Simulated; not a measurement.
# Ca2SiSe6: one candidate of a structure search

The task: take a trial cell of Ca2SiSe6 to zero force and stress.

Program: an electronic-structure code. Level of theory: DFT PBE, scalar-relativistic, plane waves, PAW. These are calculated values, not measurements.

## 1. The system as given

It takes space group Fm-3m (No. 225, cubic). Conventional cell: a = 9.674 Å, b = 9.674 Å, c = 9.674 Å, α = 90.00°, β = 90.00°, γ = 90.00°. Around Ca (site symmetry -43m) lie 12 Se at 3.42 Å. Si (site symmetry m-3m) has 6 Se at 2.38 Å as nearest neighbours. Se (site symmetry 4mm) has 1 Si at 2.38 Å and 4 Se at 3.36 Å and 4 Ca at 3.42 Å as nearest neighbours.

Coordinates:

```
CELL_PARAMETERS angstrom
0.00000 4.83678 4.83678
4.83678 0.00000 4.83678
4.83678 4.83678 0.00000
ATOMIC_POSITIONS crystal
Ca 0.75000 0.75000 0.75000
Ca 0.25000 0.25000 0.25000
Si 0.50000 0.50000 0.50000
Se 0.25446 0.25446 0.74554
Se 0.74554 0.74554 0.25446
Se 0.74554 0.25446 0.74554
Se 0.25446 0.74554 0.25446
Se 0.74554 0.25446 0.25446
Se 0.25446 0.74554 0.74554
```

A structure generator made this guess: species swapped into a database cell of Cs2SbBr6 (Fm-3m, No. 225), with Ca on the Cs sites, Si on the Sb sites and Se on the Br sites. Lengths come from tabulated atomic sizes and are only a guess.

## 2. A first look at the guess

input.yaml reads:

```yaml
crystal:
  lattice:
    - [0.0, 4.83678409, 4.83678409]
    - [4.83678409, 0.0, 4.83678409]
    - [4.83678409, 4.83678409, 0.0]
  atoms:
    - { symbol: Ca, position: [0.75, 0.75, 0.75] }
    - { symbol: Ca, position: [0.25, 0.25, 0.25] }
    - { symbol: Si, position: [0.5, 0.5, 0.5] }
    - { symbol: Se, position: [0.25445905, 0.25445905, 0.74554095] }
    - { symbol: Se, position: [0.74554095, 0.74554095, 0.25445905] }
    - { symbol: Se, position: [0.74554095, 0.25445905, 0.74554095] }
    - { symbol: Se, position: [0.25445905, 0.74554095, 0.25445905] }
    - { symbol: Se, position: [0.74554095, 0.25445905, 0.25445905] }
    - { symbol: Se, position: [0.25445905, 0.74554095, 0.74554095] }
basis:
  ecutwfc: 420
kpoints:
  mp_grid: { grid: [4, 4, 4] }
hamiltonian:
  xc: pbe
scf:
  occupations: { method: gaussian, width: 0.1 }
  lower_state_search: "off"
output:
  forces: true
  stress: true
  eigenvalues: true
```

The run is started by

```
dft run input.yaml --threads 1 --pin off --max-ram 2048MiB --backend cpu --events-out ev --progress --plain --runs-dir out
```

The log of the run (excerpt; [...] marks lines left out):

```text
[...]
SCF converged after 8 iterations
Free energy (F): -37089.471608 eV
[...]
E sigma→0 (E₀):  -37089.434765 eV
Entropy (-TS):   -0.073686 eV (-8.187 meV/atom)
Fermi energy:    7.437004 eV
[...]
--- Forces (eV/Å), atoms counted from 1 ---
  atom   1  Ca     0.00000000     0.00000000     0.00000000
  atom   2  Ca    -0.00000000     0.00000000     0.00000000
  atom   3  Si    -0.00000000     0.00000000    -0.00000000
  atom   4  Se     0.00000000     0.00000000    -0.35755885
  atom   5  Se     0.00000000    -0.00000000     0.35755885
  atom   6  Se     0.00000000     0.35755885     0.00000000
  atom   7  Se     0.00000000    -0.35755885    -0.00000000
  atom   8  Se    -0.35755885     0.00000000     0.00000000
[...]
--- Stress (GPa, compression-positive) ---
       -1.204946       0.000000       0.000000
        0.000000      -1.204946       0.000000
        0.000000      -0.000000      -1.204946
  P = ⅓ Tr σ = -1.2049 GPa (-12.049 kbar)
--- Band table (eV; the first three rows and the last of 8) ---
[...]
```

Run time: 15 s. Hardware: 1 thread of Arm Neoverse N1, shared host; peak memory 0.56 GiB.

Read-out: pressure -1.2 GPa, largest force 0.36 eV/Å, gap on this mesh none (metal). The relaxation goes to the converged mesh at once.

(Continued in part 2 of 3.)
